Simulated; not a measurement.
# ZnAg: stress in a strained cell

ZnAg is deformed so: zz strain of -1 %. What stress and forces result, by LAPW, PAW and all-electron datasets made for the crystal?

Computed with an electronic-structure code (DFT LDA, scalar-relativistic, unless a step's input says otherwise).

## 1. The system as given

The structure is cubic, space group Pm-3m (No. 221). Conventional cell: a = 3.156 Å, b = 3.156 Å, c = 3.156 Å, α = 90.00°, β = 90.00°, γ = 90.00°. Around Zn (site symmetry m-3m) lie 8 Ag at 2.73 Å. Ag (site symmetry m-3m) has 8 Zn at 2.73 Å as nearest neighbours.

Structure file:

```cif
data_structure
_symmetry_space_group_name_H-M 'P 1'
_symmetry_Int_Tables_number 1
_cell_length_a 3.1560
_cell_length_b 3.1560
_cell_length_c 3.1560
_cell_angle_alpha 90.000
_cell_angle_beta 90.000
_cell_angle_gamma 90.000
_cell_volume 31.43
loop_
_atom_site_label
_atom_site_type_symbol
_atom_site_fract_x
_atom_site_fract_y
_atom_site_fract_z
_atom_site_occupancy
Zn1 Zn 0.50000 0.50000 0.50000 1
Ag1 Ag 0.00000 0.00000 0.00000 1
```

Atoms are numbered in the order of the input: Zn1, Ag2.

## 2. After the deformation

Space group Pm-3m before, P4/mmm after.

## 3. LAPW, all electrons

The input, input.yaml:

```yaml
crystal:
  lattice:
    - [3.156, 0.0, 0.0]
    - [0.0, 3.156, 0.0]
    - [0.0, 0.0, 3.12444]
  atoms:
    - { symbol: Zn, position: [0.5, 0.5, 0.5] }
    - { symbol: Ag, position: [0.0, 0.0, 0.0] }
kpoints:
  mp_grid: { grid: [12, 12, 12] }
  band_path:
    path:
      - [0.0, 0.0, 0.0]
      - [0.0, 0.5, 0.0]
      - [0.5, 0.5, 0.0]
      - [0.0, 0.0, 0.0]
      - [0.0, 0.0, 0.5]
      - [0.0, 0.5, 0.5]
      - [0.5, 0.5, 0.5]
      - [0.0, 0.0, 0.5]
      - [0.0, 0.5, 0.0]
    npoints: 5
scf:
  occupations: { method: fermi_dirac, width: 0.03 }
hamiltonian:
  xc: lda
  pseudopotentials: { kind: all_electron, lapw: { basis_error: 0.00025 } }
output:
  forces: true
  stress: true
  eigenvalues: true
```

Run with:

```sh
> dft run input.yaml --threads 1 --pin off --max-ram 3072MiB --backend cpu --events-out ev --progress --plain --runs-dir out
```

Log, cut to the lines that bear on the results:

```text
LAPW: plane waves up to 8.936 Å⁻¹, error target 2.5e-4 eV per atom; small_component_spin mean_spin; Zn in spheres of 1.340 Å, 20 of its electrons in bands, Dirac shells []; Ag in spheres of 1.385 Å, 29 of its electrons in bands, Dirac shells []
[...]
Pseudopotentials: kind: all_electron
Pseudopotential: Zn, LAPW, valence charge 20, Koelling and Harmon's equation, gaussian nucleus
Pseudopotential: Ag, LAPW, valence charge 29, Koelling and Harmon's equation, gaussian nucleus
Functional definition: SPW92
[...]
Crystal: 2 atoms, lattice volume = 31.120 Å³
Basis set: ecut = 304.20163491992315 eV, 381 PW (Γ), exchange–correlation at level 2
Bands: 30, of which v1, the nominal top of the filled ones, is band 25 counted from 1 (24 counted from 0)
Symmetry: 16 space group operations
Space group: P4/mmm (ITA 123), of the structure as read, at distance tolerance 3.1e-5 Å
k-points: 196 of 1728
[...]
SCF iter   1: F=—  HF=-193325.015203 eV  |F-HF|=—  |Δ(HF+E_count)|=         —  Δρ=2.58e-2  dr2=1.48e-1  ethr=3.02e-4  ⟨swp⟩=2.9  Hψ=37841  notcnv=0
[...]
the basis was enlarged: its passes take 339.4 KiB over the memory plan, 1 of 1 planned eigensolver slots
[...]
SCF iter   9: F=-193324.495210 eV  HF=-193324.495210 eV  |F-HF|=2.64e-8  |Δ(HF+E_count)|=   8.65e-8  Δρ=1.18e-5  dr2=8.57e-8  ethr=1.22e-9  ⟨swp⟩=2.0  Hψ=16686  notcnv=0
[...]
NSCF: frozen V_eff on 41 k-points
SCF converged after 9 iterations
Free energy (F): -193324.495210 eV
[...]
E sigma→0 (E₀):  -193324.494534 eV
Entropy (-TS):   -0.001351 eV (-0.676 meV/atom)
Fermi energy:    16.970184 eV
[...]
--- Forces (eV/Å), atoms counted from 1 ---
  atom   1  Zn     0.00000000     0.00000000     0.00000000
  atom   2  Ag    -0.00000000     0.00000000     0.00000000
[...]
--- Stress (GPa, compression-positive) ---
       -7.401149       0.000000       0.000000
        0.000000      -7.401149       0.000000
        0.000000       0.000000      -6.721110
  P = ⅓ Tr σ = -7.1745 GPa (-71.745 kbar)
--- Band table (eV; the first three rows and the last of 196) ---
[...]
```

It took 60 s on 1 thread of Arm Neoverse V2, shared host; peak memory 0.84 GiB.

This run gives: pressure -7.17 GPa; no gap.

## 4. Frozen-core PAW

The input, input.yaml:

```yaml
crystal:
  lattice:
    - [3.156, 0.0, 0.0]
    - [0.0, 3.156, 0.0]
    - [0.0, 0.0, 3.12444]
  atoms:
    - { symbol: Zn, position: [0.5, 0.5, 0.5] }
    - { symbol: Ag, position: [0.0, 0.0, 0.0] }
kpoints:
  mp_grid: { grid: [12, 12, 12] }
scf:
  occupations: { method: fermi_dirac, width: 0.03 }
hamiltonian:
  xc: lda
  pseudopotentials: { kind: paw }
output:
  forces: true
  stress: true
  eigenvalues: true
  efg: { contact_densities: true }
  write_density: true
  write_potential: true
  elf: true
  volumetric_format: npy
```

Run with:

```sh
> dft run input.yaml --threads 1 --pin off --max-ram 3072MiB --backend cpu --events-out ev --progress --plain --runs-dir out
```

Log:

```text
Ag: output.efg is read without spin–orbit coupling, which moves field gradients at and beside such atoms by some per cent and up to a factor of two; PAW files take it under magnetization.noncollinear and magnetization.spin_orbit
Engine: dft
Pseudopotentials: kind: paw
Pseudopotential: Zn, paw, valence charge 12, recommended cutoff 420 eV (normal)
Pseudopotential: Ag, paw, valence charge 19, recommended cutoff 420 eV (normal)
[... 1 set-up line as earlier in the session ...]
  exchange = slater_x
  correlation = pw_c
Crystal: 2 atoms, lattice volume = 31.120 Å³
Basis set: ecut = 420 eV, 619 PW (Γ)
Bands: 20, of which v1, the nominal top of the filled ones, is band 16 counted from 1 (15 counted from 0)
[... 2 set-up lines as earlier in the session ...]
k-points: 196 of 1728
Non-local potential: Zn, projectors of the file, l = 0: 2, l = 1: 2, l = 2: 3, l = 3: 1
Non-local potential: Ag, projectors of the file, l = 0: 3, l = 1: 2, l = 2: 2, l = 3: 1
PAW form: soft (Blöchl's): semilocal exchange-correlation on the pseudo side does not see the compensation charge
PAW frozen core: Zn, regenerated for the run's functional, and the local potential with it (the file was generated under x = pbe(κ = 0.804, μ = 0.2195149727645171), c = pbe(β = 0.06672455060314922))
PAW frozen core: Ag, regenerated for the run's functional, and the local potential with it (the file was generated under x = pbe(κ = 0.804, μ = 0.2195149727645171), c = pbe(β = 0.06672455060314922))
PAW one-centre angular grid: Zn, 590 points (default); XC on 64 Gauss nodes
PAW one-centre angular grid: Ag, 590 points (default); XC on 64 Gauss nodes
Initial density: superposition of atomic densities (neutral atoms: chi_scale 0, normalization atom), corrected by the library's trained network
Initial wavefunctions: pseudopotential atomic-orbital guess
Functional: x = slater, c = lda
SCF iter   1: F=—  HF=-10704.505434 eV  |F-HF|=—  |Δ(HF+E_count)|=         —  Δρ=1.09e-2  dr2=2.96e-2  ethr=1.77e-3  ⟨swp⟩=5.8  Hψ=16704  notcnv=0
preconditioner: auto → none  [metal: Δε(μ)=0.036 eV  Ē_g=12.772 eV  σ=0.030 eV  W_gap=0.28  n_scr=6 (ndim 8)  ℏωp=31.9 eV  f_vac=0.000  D(μ)=0.45/eV (n_scr^D=0)  sad-step TF]
SCF iter   2: F=—  HF=-10704.498545 eV  |F-HF|=—  |Δ(HF+E_count)|=   6.89e-3  Δρ=3.40e-3  dr2=2.01e-3  ethr=9.53e-5  ⟨swp⟩=2.6  Hψ=8362  notcnv=0  defer=68
SCF iter   3: F=—  HF=-10704.498201 eV  |F-HF|=—  |Δ(HF+E_count)|=   3.44e-4  Δρ=2.19e-3  dr2=6.09e-4  ethr=6.48e-6  ⟨swp⟩=2.0  Hψ=6695  notcnv=0  defer=68
SCF iter   4: F=—  HF=-10704.498136 eV  |F-HF|=—  |Δ(HF+E_count)|=   6.44e-5  Δρ=8.15e-4  dr2=1.63e-4  ethr=1.96e-6  ⟨swp⟩=2.0  Hψ=6775  notcnv=0  defer=68
SCF iter   5: F=—  HF=-10704.498077 eV  |F-HF|=—  |Δ(HF+E_count)|=   5.95e-5  Δρ=1.19e-4  dr2=1.69e-6  ethr=5.25e-7  ⟨swp⟩=2.0  Hψ=6034  notcnv=0  defer=68
SCF iter   6: F=—  HF=-10704.498072 eV  |F-HF|=—  |Δ(HF+E_count)|=   4.91e-6  Δρ=1.03e-5  dr2=3.22e-8  ethr=3.23e-10  ⟨swp⟩=6.9  Hψ=25573  notcnv=0
SCF iter   7: F=-10704.498072 eV  HF=-10704.498072 eV  |F-HF|=2.60e-10  |Δ(HF+E_count)|=   6.10e-9  Δρ=1.01e-6  dr2=2.41e-10  ethr=1.04e-10  ⟨swp⟩=4.8  Hψ=20804  notcnv=0
SCF 1 converged in 7 iterations: F = -10704.498072 eV  dr2 = 2.41e-10
SCF converged after 7 iterations
Free energy (F): -10704.498072 eV
Harris-Foulkes:  -10704.498072 eV  (|F-HF|=2.60e-10)
Internal energy: -10704.496721 eV  (E = F + TS)
E sigma→0 (E₀):  -10704.497396 eV
Entropy (-TS):   -0.001351 eV (-0.676 meV/atom)
Fermi energy:    14.788580 eV
--- Per-component energies (eV) ---
  E_band       = -198.444075
  E_kinetic    = 658.823597
  E_local      = -3749.083612  (includes V_loc(G=0)·N_el)
  E_nonlocal   = 700.369372
  E_hartree    = 1644.022942
  E_xc         = -319.930819
  E_vxc        = -289.068603  (∫ρ·V_xc dr)
  E_paw        = -5524.247810  (= ΣΔE_a)
  E_vpaw       = -807.529576  (= ΣTr[D̂ρ^β])
  E_aug_tail   = -0.000138  (compensation charges beyond the density's cutoff)
  E_ewald      = -4116.732201
  E_core_change = 2.281949  (= ΣΔE_core)
  E_smearing   = -0.001351  (= −TS)
  E_closure    = -0.000000  (closes the sum)
  Σ components = -10704.498072   (vs F -10704.498072, Δ=0.00e0)
--- Forces (eV/Å), atoms counted from 1 ---
  atom   1  Zn     0.00000000     0.00000000     0.00000000
  atom   2  Ag    -0.00000000     0.00000000     0.00000000
  max |Σ_I F_I| component: 2.52e-29 eV/Å
--- Stress (GPa, compression-positive) ---
       -7.407573       0.000000       0.000000
        0.000000      -7.407573       0.000000
        0.000000       0.000000      -6.725244
  P = ⅓ Tr σ = -7.1801 GPa (-71.801 kbar)
--- PAW observables at the nuclei: V_zz in 10²¹ V/m², potentials from the cell's mean, atoms counted from 1 ---
  atom   1  Zn V_zz =    -0.121360   η = 0.0000   by run symmetry: allowed
            electrostatic potential = -3949.947187 V   contact ρ = 165749.190332 e/Å³
  atom   2  Ag V_zz =    -0.547344   η = 0.0000   by run symmetry: allowed
            electrostatic potential = -7480.809644 V   contact ρ = 944560.070344 e/Å³
--- Band table (eV; the first three rows and the last of 196) ---
  k-point 0: bands = ["-77.6301", "-41.1533", "-41.1533", "-41.1472", "5.2561", "6.8543", "6.8555", "7.4394", "7.4552", "7.4552", "9.3501", "9.3795", "10.5247", "10.5397", "10.5397", "20.0158", "20.0158", "20.3167", "25.0206", "25.9837"]
  k-point 1: bands = ["-77.6300", "-41.1531", "-41.1531", "-41.1495", "5.3734", "6.8764", "6.8875", "7.4488", "7.4524", "7.4524", "9.3638", "9.3802", "10.4751", "10.4751", "10.5155", "19.3833", "20.2150", "20.2150", "25.2396", "25.9748"]
  k-point 2: bands = ["-77.6297", "-41.1557", "-41.1526", "-41.1526", "5.7177", "6.9384", "6.9765", "7.4452", "7.4452", "7.4748", "9.3191", "9.4645", "10.3052", "10.3052", "10.4901", "17.5948", "20.7887", "20.7887", "25.4054", "25.9486"]
  k-point 195: bands = ["-77.6254", "-41.1778", "-41.1778", "-41.1760", "7.1725", "7.1725", "7.1796", "7.7589", "7.7688", "8.5926", "8.5926", "8.6099", "10.9215", "10.9569", "16.3885", "18.9237", "18.9558", "18.9558", "19.5563", "19.6556"]
```

Run time: 10 s. Hardware: 1 thread of Arm Neoverse V2, shared host; peak memory 0.42 GiB.

In short: pressure -7.18 GPa; no gap; Vzz Zn1 -0.12 (η = 0.00), Ag2 -0.55 (η = 0.00) (10²¹ V/m²).

Density in a lattice plane of the grid's cell (edges 3.16 and 3.12 Å, at 0.000 of the third edge), which holds Ag.

Values in e/Å³, 12 rows by 12 columns:
```
16.38 12.60  6.15  1.63  0.48  0.22  0.16  0.22  0.48  1.63  6.15 12.60
 8.18  6.24  2.98  0.87  0.34  0.19  0.15  0.19  0.34  0.87  2.98  6.24
 2.22  1.70  0.89  0.41  0.23  0.16  0.14  0.16  0.23  0.41  0.89  1.70
 0.58  0.50  0.35  0.23  0.18  0.15  0.14  0.15  0.18  0.23  0.35  0.50
 0.24  0.22  0.19  0.17  0.15  0.14  0.13  0.14  0.15  0.17  0.19  0.22
 0.18  0.17  0.16  0.15  0.14  0.13  0.12  0.13  0.14  0.15  0.16  0.17
 0.24  0.22  0.19  0.17  0.15  0.14  0.13  0.14  0.15  0.17  0.19  0.22
 0.58  0.50  0.35  0.23  0.18  0.15  0.14  0.15  0.18  0.23  0.35  0.50
 2.22  1.70  0.89  0.41  0.23  0.16  0.14  0.16  0.23  0.41  0.89  1.70
 8.18  6.24  2.98  0.87  0.34  0.19  0.15  0.19  0.34  0.87  2.98  6.24
16.38 12.60  6.15  1.63  0.48  0.22  0.16  0.22  0.48  1.63  6.15 12.60
21.16 16.29  8.03  2.12  0.55  0.23  0.17  0.23  0.55  2.12  8.03 16.29
```
Columns run along the first of these edges and rows up along the second, over one cell in 12 and 12 even steps from the bottom left corner. Atoms in the plane (fractional): Ag at (0.00, 0.00).

ELF in the same plane.

Ten even steps from '0' (0.18) to '9' (0.87):
```
988654310000000001345688
877654210000000001245677
665543210000000001234556
554432100000000000123445
333211000000000000011233
111100000000100000000111
000000000011111000000000
000000000111111100000000
000000001111111110000000
000000011111111111000000
000000001111111110000000
000000000111111100000000
000000000011111000000000
111100000000100000000111
333211000000000000011233
554432100000000000123445
665543210000000001234556
877654210000000001245677
988654310000000001345688
998764320000000002346789
```
Columns run along the first of these edges and rows up along the second, over one cell in 24 and 20 even steps from the bottom left corner. Atoms in the plane (fractional): Ag at (0.00, 0.00).

Both are smooth fields of the valence electrons: close to the nuclei they are not physical.

## 5. Datasets made for this crystal

Changes to input.yaml since step 4:

```diff
@@ -14,3 +14,3 @@
   xc: lda
-  pseudopotentials: { kind: paw }
+  pseudopotentials: { kind: all_electron, datasets: crystal }
 output:
@@ -20,5 +20 @@
   efg: { contact_densities: true }
-  write_density: true
-  write_potential: true
-  elf: true
-  volumetric_format: npy
```

Run with:

```sh
> dft run input.yaml --threads 1 --pin off --max-ram 3072MiB --backend cpu --events-out ev --progress --plain --runs-dir out
```

Log, cut to the lines that bear on the results:

```text
[...]
Ag: output.efg is read without spin–orbit coupling, which moves field gradients at and beside such atoms by some per cent and up to a factor of two; PAW files take it under magnetization.noncollinear and magnetization.spin_orbit
[...]
[... 1 set-up line as earlier in the session ...]
Pseudopotential: Zn, paw, valence charge 20, recommended cutoff 260 eV (normal), Koelling and Harmon's equation, gaussian nucleus
Pseudopotential: Ag, paw, valence charge 19, recommended cutoff 260 eV (normal), Koelling and Harmon's equation, gaussian nucleus
[... 1 set-up line as earlier in the session ...]
[...]
Crystal: 2 atoms, lattice volume = 31.120 Å³
Basis set: ecut = 260 eV, 297 PW (Γ)
Bands: 16, of which v1, the nominal top of the filled ones, is band 12 counted from 1 (11 counted from 0)
[... 2 set-up lines as earlier in the session ...]
[...]
  atom   1  Zn     0.00000000     0.00000000     0.00000000
  atom   2  Ag    -0.00000000    -0.00000000     0.00000000
[...]
--- Stress (GPa, compression-positive) ---
       -7.401703       0.000000       0.000000
        0.000000      -7.401703       0.000000
        0.000000       0.000000      -6.721742
  P = ⅓ Tr σ = -7.1750 GPa (-71.750 kbar)
  It holds what live shells' own plane waves past their cutoff add
--- PAW observables at the nuclei: V_zz in 10²¹ V/m², potentials from the cell's mean, atoms counted from 1 ---
  atom   1  Zn V_zz =    -0.123014   η = 0.0000   by run symmetry: allowed
            electrostatic potential = -3946.555568 V   contact ρ = 165817.750046 e/Å³
  atom   2  Ag V_zz =    -0.546560   η = 0.0000   by run symmetry: allowed
            electrostatic potential = -7476.712893 V   contact ρ = 944541.035508 e/Å³
--- Band table (eV; the first three rows and the last of 196) ---
  k-point 0: bands = ["7.4367", "9.0414", "9.0426", "9.6291", "9.6450", "9.6450", "11.5314", "11.5611", "12.7069", "12.7218", "12.7218", "22.1938", "22.1938", "22.4947"]
[...]
```

Wall time 41 s (1 thread of Arm Neoverse V2, shared host); peak memory 0.7 GiB.

This run gives: pressure -7.18 GPa; no gap; Vzz Zn1 -0.12 (η = 0.00), Ag2 -0.55 (η = 0.00) (10²¹ V/m²).

## 6. Stress and forces compared

Stress (GPa, compression positive):

```
          method     xx     yy     zz    yz    xz    xy
            LAPW  -7.40  -7.40  -6.72  0.00  0.00  0.00
             PAW  -7.41  -7.41  -6.73  0.00  0.00  0.00
crystal datasets  -7.40  -7.40  -6.72  0.00  0.00  0.00
```

| method | pressure (GPa) | Vzz Zn1 (10²¹ V/m²) | Vzz Ag2 (10²¹ V/m²) | SCF cycles, all passes |
| --- | --- | --- | --- | --- |
| LAPW | -7.17 | – | – | 9 |
| PAW | -7.18 | -0.12 | -0.55 | 7 |
| crystal datasets | -7.18 | -0.12 | -0.55 | 10 |

## 7. Outcome

| quantity | value |
| --- | --- |
| pressure | LAPW -7.17, PAW -7.18, crystal datasets -7.18 GPa |
| largest shear or deviatoric stress (LAPW) | 0.45 GPa |

The largest part of the stress beyond the pressure is 0.45 GPa in size, in the zz component; the atoms are carried along and not relaxed. No run of the undeformed cell stands beside it, so the pressure holds what the given cell had before the change. PAW: stress within 0.01 GPa of LAPW. Crystal datasets: stress within 0.01 GPa of LAPW.
